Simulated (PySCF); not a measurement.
**Ways to converge the SCF of BrCl**

Do solver options change the result for BrCl, or only the number of cycles?

Method: method and basis as typed in the scripts; program: PySCF 2.14.0.

2 further runs of the same task are left out: 2 that didn't finish.

### 1 Where the work starts

BrCl: 2 atoms, charge 0, spin multiplicity 1.

Bond lengths: Br1–Cl2 2.085 Å.

### 2 The base run

The input, input.py:

```python
from pyscf import gto, scf
from pyscf.prop.polarizability import rhf as pol

mol = gto.M(
    atom='Br 0 0 0; Cl 0 0 2.085',
    basis='sbkjc',
    ecp={'Br': 'sbkjc', 'Cl': 'sbkjc'},
    charge=0,
    spin=0,
    verbose=4,
)
mf = scf.RHF(mol)
mf = mf.density_fit(auxbasis='def2-universal-jkfit')
mf.kernel()
print('polarizability (a.u.)')
print(pol.Polarizability(mf).polarizability().round(4))
mf.dip_moment()
print('orbital energies (hartree):', mf.mo_energy[..., max(0, mol.nelec[1]-3):mol.nelec[0]+3].round(4))
```

Command:

```console
$ OMP_NUM_THREADS=1 python input.py
```

The log of this run is left out.

It gives: E(SCF) = -27.756225 Eh, 8 cycles, μ = 0.93 D, α(xx, yy, zz) = 2.9, 2.9, 42.2 bohr³.

The bond length is a typed value, not an optimised one.

### 3 Initial guess mod_huckel

Variant 1 changes initial guess: minao → mod_huckel.

Edit input.py of step 2 so:

```diff
@@ -13,2 +13,3 @@
 mf = mf.density_fit(auxbasis='def2-universal-jkfit')
+mf.init_guess = 'mod_huckel'
 mf.kernel()
```

Command:

```console
$ OMP_NUM_THREADS=1 python input.py
```

What it wrote, cut to the lines that bear on the results:

```text
[lines on the frontier levels of each cycle are left out]
PySCF version 2.14.0

[INPUT] verbose = 4
[INPUT] num. atoms = 2
[INPUT] num. electrons = 14
[INPUT] charge = 0
[INPUT] spin (= nelec alpha-beta = 2S) = 0
[INPUT] symmetry False subgroup None
[INPUT] Mole.unit = angstrom
[INPUT] Symbol           X                Y                Z      unit          X                Y                Z       unit  Magmom
[INPUT]  1 Br     0.000000000000   0.000000000000   0.000000000000 AA    0.000000000000   0.000000000000   0.000000000000 Bohr   0.0
[INPUT]  2 Cl     0.000000000000   0.000000000000   2.085000000000 AA    0.000000000000   0.000000000000   3.940078969718 Bohr   0.0

nuclear repulsion = 12.4362989616691
number of shells = 8
number of NR pGTOs = 36
number of NR cGTOs = 16
basis = sbkjc
ecp = {'Br': 'sbkjc', 'Cl': 'sbkjc'}

******** <class 'pyscf.df.df_jk.DFRHF'> ********
method = DFRHF
initial guess = mod_huckel
damping factor = 0
level_shift factor = 0
DIIS = <class 'pyscf.scf.diis.CDIIS'>
diis_start_cycle = 1
diis_space = 8
diis_damp = 0
SCF conv_tol = 1e-09
SCF conv_tol_grad = None
SCF max_cycles = 50
direct_scf = False
Set gradient conv threshold to 3.16228e-05
Initial guess from on-the-fly Huckel, doi:10.1021/acs.jctc.8b01089,
employing the updated GWH rule from doi:10.1021/ja00480a005.
Spherically averaged atomic HF for {'Cl', 'Br'}

******** <class 'pyscf.scf.atom_hf.AtomSphAverageRHF'> ********
method = AtomSphAverageRHF
initial guess = minao
damping factor = 0
level_shift factor = 0
DIIS = <class 'pyscf.scf.diis.CDIIS'>
diis_start_cycle = 1
diis_space = 8
diis_damp = 0
SCF conv_tol = 1e-09
SCF conv_tol_grad = None
SCF max_cycles = 50
direct_scf = True
direct_scf_tol = 1e-13
atom = Br
Set gradient conv threshold to 3.16228e-05
Initial guess from minao.
init E= -12.7446788591525
cycle= 1 E= -12.9541720068065  delta_E= -0.209  |g|=    0  |ddm|= 1.64
cycle= 2 E= -12.9548748944082  delta_E= -0.000703  |g|=    0  |ddm|= 0.0851
cycle= 3 E= -12.954882554226  delta_E= -7.66e-06  |g|=    0  |ddm|= 0.00805
cycle= 4 E= -12.9548825757443  delta_E= -2.15e-08  |g|=    0  |ddm|= 0.000505
cycle= 5 E= -12.9548825757451  delta_E= -8.1e-13  |g|=    0  |ddm|= 1.7e-06
Extra cycle  E= -12.9548825757453  delta_E= -1.65e-13  |g|=    0  |ddm|= 1.32e-06
Atomic HF for atom  Br  converged. SCF energy = -12.9548825757453

******** <class 'pyscf.scf.atom_hf.AtomSphAverageRHF'> ********
method = AtomSphAverageRHF
initial guess = minao
damping factor = 0
level_shift factor = 0
DIIS = <class 'pyscf.scf.diis.CDIIS'>
diis_start_cycle = 1
diis_space = 8
diis_damp = 0
SCF conv_tol = 1e-09
SCF conv_tol_grad = None
SCF max_cycles = 50
direct_scf = True
direct_scf_tol = 1e-13
atom = Cl
Set gradient conv threshold to 3.16228e-05
Initial guess from minao.
init E= -13.9134257031983
cycle= 1 E= -14.4472419785179  delta_E= -0.534  |g|=    0  |ddm|= 2.19
cycle= 2 E= -14.454319298084  delta_E= -0.00708  |g|=    0  |ddm|= 0.23
cycle= 3 E= -14.4544877627583  delta_E= -0.000168  |g|=    0  |ddm|= 0.0297
cycle= 4 E= -14.4544880632538  delta_E= -3e-07  |g|=    0  |ddm|= 0.00124
cycle= 5 E= -14.4544880632863  delta_E= -3.24e-11  |g|=    0  |ddm|= 8.44e-06
Extra cycle  E= -14.4544880632938  delta_E= -7.57e-12  |g|=    0  |ddm|= 7.59e-06
Atomic HF for atom  Cl  converged. SCF energy = -14.4544880632938

******** <class 'pyscf.df.df.DF'> ********
auxbasis = def2-universal-jkfit
init E= -27.6720340672122
cycle= 1 E= -27.7541011693477  delta_E= -0.0821  |g|= 0.065  |ddm|= 0.673
cycle= 2 E= -27.756134770023  delta_E= -0.00203  |g|= 0.0124  |ddm|= 0.141
cycle= 3 E= -27.7562234719053  delta_E= -8.87e-05  |g|= 0.00146  |ddm|= 0.03
cycle= 4 E= -27.756224767787  delta_E= -1.3e-06  |g|= 0.000357  |ddm|= 0.00403
cycle= 5 E= -27.7562248549842  delta_E= -8.72e-08  |g|= 0.000125  |ddm|= 0.000763
cycle= 6 E= -27.7562248652068  delta_E= -1.02e-08  |g|= 2.61e-05  |ddm|= 0.000302
cycle= 7 E= -27.7562248658302  delta_E= -6.23e-10  |g|= 1.47e-06  |ddm|= 8.72e-05
Extra cycle  E= -27.7562248658313  delta_E= -1.11e-12  |g|= 3.87e-07  |ddm|= 3.03e-06
converged SCF energy = -27.7562248658313
polarizability (a.u.)
Isotropic polarizability 16.0078948845
Polarizability anisotropy 39.2649198626
[[ 2.9196 -0.      0.    ]
 [-0.      2.9196  0.    ]
 [ 0.      0.     42.1845]]
Dipole moment(X, Y, Z, Debye): -0.00000, -0.00000, -0.92843
orbital energies (hartree): [-0.5508 -0.4284 -0.4284  0.0086  0.3647  0.3828]
```

Wall time 0.9 s (1 thread of Arm Neoverse V1, shared host).

Outcome: E(SCF) = -27.756225 Eh (no change), 7 cycles, μ = 0.93 D, α(xx, yy, zz) = 2.9, 2.9, 42.2 bohr³.

### 4 Initial guess random

Variant 2 changes initial guess: minao → random.

Edit input.py of step 2 so:

```diff
@@ -13,2 +13,3 @@
 mf = mf.density_fit(auxbasis='def2-universal-jkfit')
+mf.init_guess = 'random'
 mf.kernel()
```

Command:

```console
$ OMP_NUM_THREADS=1 python input.py
```

What it wrote, cut to the lines that bear on the results:

```text
[lines on the frontier levels of each cycle are left out]
[... 22 set-up lines left out, the same as in an earlier log ...]
initial guess = random
[... 12 set-up lines left out, the same as in an earlier log ...]
******** <class 'pyscf.df.df.DF'> ********
auxbasis = def2-universal-jkfit
init E= -26.843799365064
cycle= 1 E= -27.7239387444363  delta_E= -0.88  |g|= 0.267  |ddm|= 3.06
cycle= 2 E= -27.7546568593625  delta_E= -0.0307  |g|= 0.068  |ddm|= 0.553
cycle= 3 E= -27.7561575446354  delta_E= -0.0015  |g|= 0.00979  |ddm|= 0.101
cycle= 4 E= -27.7562190191024  delta_E= -6.15e-05  |g|= 0.00299  |ddm|= 0.0217
cycle= 5 E= -27.7562245391131  delta_E= -5.52e-06  |g|= 0.00057  |ddm|= 0.00731
cycle= 6 E= -27.7562248583945  delta_E= -3.19e-07  |g|= 9.96e-05  |ddm|= 0.00181
cycle= 7 E= -27.7562248658151  delta_E= -7.42e-09  |g|= 5.27e-06  |ddm|= 0.000297
cycle= 8 E= -27.7562248658313  delta_E= -1.62e-11  |g|= 3.86e-07  |ddm|= 1.24e-05
Extra cycle  E= -27.7562248658314  delta_E= -9.95e-14  |g|= 9.39e-08  |ddm|= 8.61e-07
converged SCF energy = -27.7562248658314
polarizability (a.u.)
Isotropic polarizability 16.0079016957
Polarizability anisotropy 39.2649417774
[[ 2.9196  0.      0.    ]
 [ 0.      2.9196 -0.    ]
 [ 0.     -0.     42.1845]]
Dipole moment(X, Y, Z, Debye): -0.00000, -0.00000, -0.92842
orbital energies (hartree): [-0.5508 -0.4284 -0.4284  0.0086  0.3647  0.3828]
```

It took 0.86 s on 1 thread of Arm Neoverse V1, shared host; peak memory 0.14 GiB.

Result: E(SCF) = -27.756225 Eh (no change), 8 cycles, μ = 0.93 D, α(xx, yy, zz) = 2.9, 2.9, 42.2 bohr³.

### 5 DIIS space 2

Variant 3 changes DIIS space: default → 2.

Edit input.py of step 2 so:

```diff
@@ -13,2 +13,3 @@
 mf = mf.density_fit(auxbasis='def2-universal-jkfit')
+mf.diis_space = 2
 mf.kernel()
```

Command:

```console
$ OMP_NUM_THREADS=1 python input.py
```

What it wrote, cut to the lines that bear on the results:

```text
[lines on the frontier levels of each cycle are left out]
[... 27 set-up lines left out, the same as in an earlier log ...]
diis_space = 2
[... 9 set-up lines left out, the same as in an earlier log ...]
init E= -26.843799365064
cycle= 1 E= -27.7239387444363  delta_E= -0.88  |g|= 0.267  |ddm|= 3.06
cycle= 2 E= -27.7546568593625  delta_E= -0.0307  |g|= 0.068  |ddm|= 0.553
cycle= 3 E= -27.7561575446354  delta_E= -0.0015  |g|= 0.00979  |ddm|= 0.101
cycle= 4 E= -27.7562180442034  delta_E= -6.05e-05  |g|= 0.00323  |ddm|= 0.0209
cycle= 5 E= -27.75622386417  delta_E= -5.82e-06  |g|= 0.001  |ddm|= 0.00671
cycle= 6 E= -27.7562247449099  delta_E= -8.81e-07  |g|= 0.000432  |ddm|= 0.00252
cycle= 7 E= -27.7562248487418  delta_E= -1.04e-07  |g|= 0.000136  |ddm|= 0.000953
cycle= 8 E= -27.7562248629491  delta_E= -1.42e-08  |g|= 6.36e-05  |ddm|= 0.000273
cycle= 9 E= -27.756224865289  delta_E= -2.34e-09  |g|= 2.27e-05  |ddm|= 0.000123
cycle= 10 E= -27.7562248657681  delta_E= -4.79e-10  |g|= 9.66e-06  |ddm|= 5.56e-05
Extra cycle  E= -27.756224865821  delta_E= -5.29e-11  |g|= 3.21e-06  |ddm|= 2e-05
converged SCF energy = -27.756224865821
polarizability (a.u.)
Isotropic polarizability 16.0079262389
Polarizability anisotropy 39.2650039011
[[ 2.9196 -0.      0.    ]
 [-0.      2.9196  0.    ]
 [ 0.      0.     42.1846]]
Dipole moment(X, Y, Z, Debye):  0.00000, -0.00000, -0.92836
orbital energies (hartree): [-0.5508 -0.4284 -0.4284  0.0086  0.3647  0.3828]
```

It took 0.9 s on 1 thread of Arm Neoverse V1, shared host.

This run: E(SCF) = -27.756225 Eh (no change), 10 cycles, μ = 0.93 D, α(xx, yy, zz) = 2.9, 2.9, 42.2 bohr³.

### 6 Second-order solver on

Variant 4 changes second-order solver: off → on.

Edit input.py of step 2 so:

```diff
@@ -13,2 +13,3 @@
 mf = mf.density_fit(auxbasis='def2-universal-jkfit')
+mf = mf.newton()
 mf.kernel()
```

Command:

```console
$ OMP_NUM_THREADS=1 python input.py
```

What it wrote:

```text
[... 20 set-up lines left out, the same as in an earlier log ...]
******** <class 'pyscf.soscf.newton_ah.SecondOrderDFRHF'> ********
method = SecondOrderDFRHF
[... 11 set-up lines left out, the same as in an earlier log ...]
******** <class 'pyscf.df.df_jk.DFRHF'> Newton solver flags ********
SCF tol = 1e-09
conv_tol_grad = None
max. SCF cycles = 50
[... 1 set-up line left out, the same as in an earlier log ...]
max_cycle_inner = 12
max_stepsize = 0.05
ah_start_tol = 1e+09
ah_level_shift = 0
ah_conv_tol = 1e-12
ah_lindep = 1e-14
ah_start_cycle = 1
ah_max_cycle = 40
ah_grad_trust_region = 2.5
kf_interval = 4
kf_trust_region = 5
canonicalization = True
Set conv_tol_grad to 3.16228e-05
[... 3 set-up lines left out, the same as in an earlier log ...]
Initial guess E= -27.7239387444363  |g|= 0.266597
macro= 0  E= -27.7561150303  delta_E= -0.0321763  |g|= 0.266597  2 KF 5 JK
macro= 1  E= -27.7562248658181  delta_E= -0.000109836  |g|= 0.000382998  2 KF 7 JK
macro= 2  E= -27.7562248658181  delta_E= 0  |g|= 5.67394e-06  1 KF 2 JK
Canonicalize SCF orbitals
macro X = 3  E=-27.7562248658181  |g|= 5.67394e-06  total 6 KF 18 JK
converged SCF energy = -27.7562248658181
polarizability (a.u.)
Isotropic polarizability 16.0079163784
Polarizability anisotropy 39.2650236985
[[ 2.9196  0.      0.    ]
 [ 0.      2.9196  0.    ]
 [ 0.      0.     42.1846]]
Dipole moment(X, Y, Z, Debye):  0.00000, -0.00000, -0.92845
orbital energies (hartree): [-0.5508 -0.4284 -0.4284  0.0086  0.3647  0.3828]
```

Run time: 0.88 s. Hardware: 1 thread of Arm Neoverse V1, shared host.

Result: E(SCF) = -27.756225 Eh (no change), 3 macro-iterations, μ = 0.93 D, α(xx, yy, zz) = 2.9, 2.9, 42.2 bohr³.

### 7 Point-group symmetry on

Variant 5 changes point-group symmetry: off → on.

Edit input.py of step 2 so:

```diff
@@ -9,2 +9,3 @@
     spin=0,
+    symmetry=True,
     verbose=4,
```

Command:

```console
$ OMP_NUM_THREADS=1 python input.py
```

What it wrote, cut to the lines that bear on the results:

```text
[lines on the frontier levels of each cycle are left out]
[... 7 set-up lines left out, the same as in an earlier log ...]
[INPUT] symmetry True subgroup None
[... 6 set-up lines left out, the same as in an earlier log ...]
point group symmetry = Coov
symmetry origin: [0.         0.         1.28810274]
symmetry axis x: [1. 0. 0.]
symmetry axis y: [0. 1. 0.]
symmetry axis z: [0. 0. 1.]
num. orbitals of irrep A1 = 8
num. orbitals of irrep E1x = 4
num. orbitals of irrep E1y = 4
[... 6 set-up lines left out, the same as in an earlier log ...]
******** <class 'pyscf.df.df_jk.DFSymAdaptedRHF'> ********
method = DFSymAdaptedRHF
[... 11 set-up lines left out, the same as in an earlier log ...]
Freeze 0 electrons in irreps []
    14 free electrons in irreps A1 E1x E1y
[... 4 set-up lines left out, the same as in an earlier log ...]
init E= -26.843799365064
cycle= 1 E= -27.7239387444363  delta_E= -0.88  |g|= 0.267  |ddm|= 3.06
cycle= 2 E= -27.7546568593625  delta_E= -0.0307  |g|= 0.068  |ddm|= 0.553
cycle= 3 E= -27.7561575446355  delta_E= -0.0015  |g|= 0.00979  |ddm|= 0.101
cycle= 4 E= -27.7562190191024  delta_E= -6.15e-05  |g|= 0.00299  |ddm|= 0.0217
cycle= 5 E= -27.7562245391131  delta_E= -5.52e-06  |g|= 0.00057  |ddm|= 0.00731
cycle= 6 E= -27.7562248583944  delta_E= -3.19e-07  |g|= 9.96e-05  |ddm|= 0.00181
cycle= 7 E= -27.7562248658152  delta_E= -7.42e-09  |g|= 5.27e-06  |ddm|= 0.000297
cycle= 8 E= -27.7562248658313  delta_E= -1.62e-11  |g|= 3.86e-07  |ddm|= 1.24e-05
Extra cycle  E= -27.7562248658314  delta_E= -9.24e-14  |g|= 9.39e-08  |ddm|= 8.61e-07
converged SCF energy = -27.7562248658314
polarizability (a.u.)
Isotropic polarizability 16.0079016957
Polarizability anisotropy 39.2649417774
[[ 2.9196 -0.     -0.    ]
 [-0.      2.9196 -0.    ]
 [-0.     -0.     42.1845]]
Dipole moment(X, Y, Z, Debye):  0.00000,  0.00000, -0.92842
orbital energies (hartree): [-0.5508 -0.4284 -0.4284  0.0086  0.3647  0.3828]
```

Wall time 0.87 s (1 thread of Arm Neoverse V1, shared host).

Result: E(SCF) = -27.756225 Eh (no change), 8 cycles, μ = 0.93 D, α(xx, yy, zz) = 2.9, 2.9, 42.2 bohr³.

### 8 Side by side

```
                     run  E(SCF) (hartree)  from base (eV)   cycles  gap (eV)  SCF dipole (D)
                    base        -27.756225               0        8     11.89            0.93
initial guess mod_huckel        -27.756225          0.0000        7     11.89            0.93
    initial guess random        -27.756225          0.0000        8     11.89            0.93
            DIIS space 2        -27.756225          0.0000       10     11.89            0.93
  second-order solver on        -27.756225          0.0000  3 macro     11.89            0.93
 point-group symmetry on        -27.756225          0.0000        8     11.89            0.93
```

Wall time on 1 thread of Arm Neoverse V1, shared host, start-up included: base 0.91 s; initial guess mod_huckel 0.9 s; initial guess random 0.86 s; DIIS space 2 0.9 s; second-order solver on 0.88 s; point-group symmetry on 0.87 s.

Distance from each run's final energy (log10 hartree) by cycle:

```
                     run  cycle 1  cycle 2  cycle 3  cycle 5  cycle 8  cycle 12
                    base     -1.5     -2.8     -4.2     -6.5    < -11      done
initial guess mod_huckel     -2.7     -4.0     -5.9     -8.0     done      done
    initial guess random     -1.5     -2.8     -4.2     -6.5    < -11      done
            DIIS space 2     -1.5     -2.8     -4.2     -6.0     -8.5      done
  second-order solver on     -4.0    < -11    < -11     done     done      done
 point-group symmetry on     -1.5     -2.8     -4.2     -6.5    < -11      done
```

In words: With initial guess mod_huckel or initial guess random or DIIS space 2 or second-order solver on or point-group symmetry on the SCF ends at the base energy. PySCF falls back to minao for a guess that it doesn't know or can't read, so that run repeats the base. With initial guess mod_huckel, initial guess random, DIIS space 2, point-group symmetry on the path hardly changes: 7 to 10 cycles against 8.
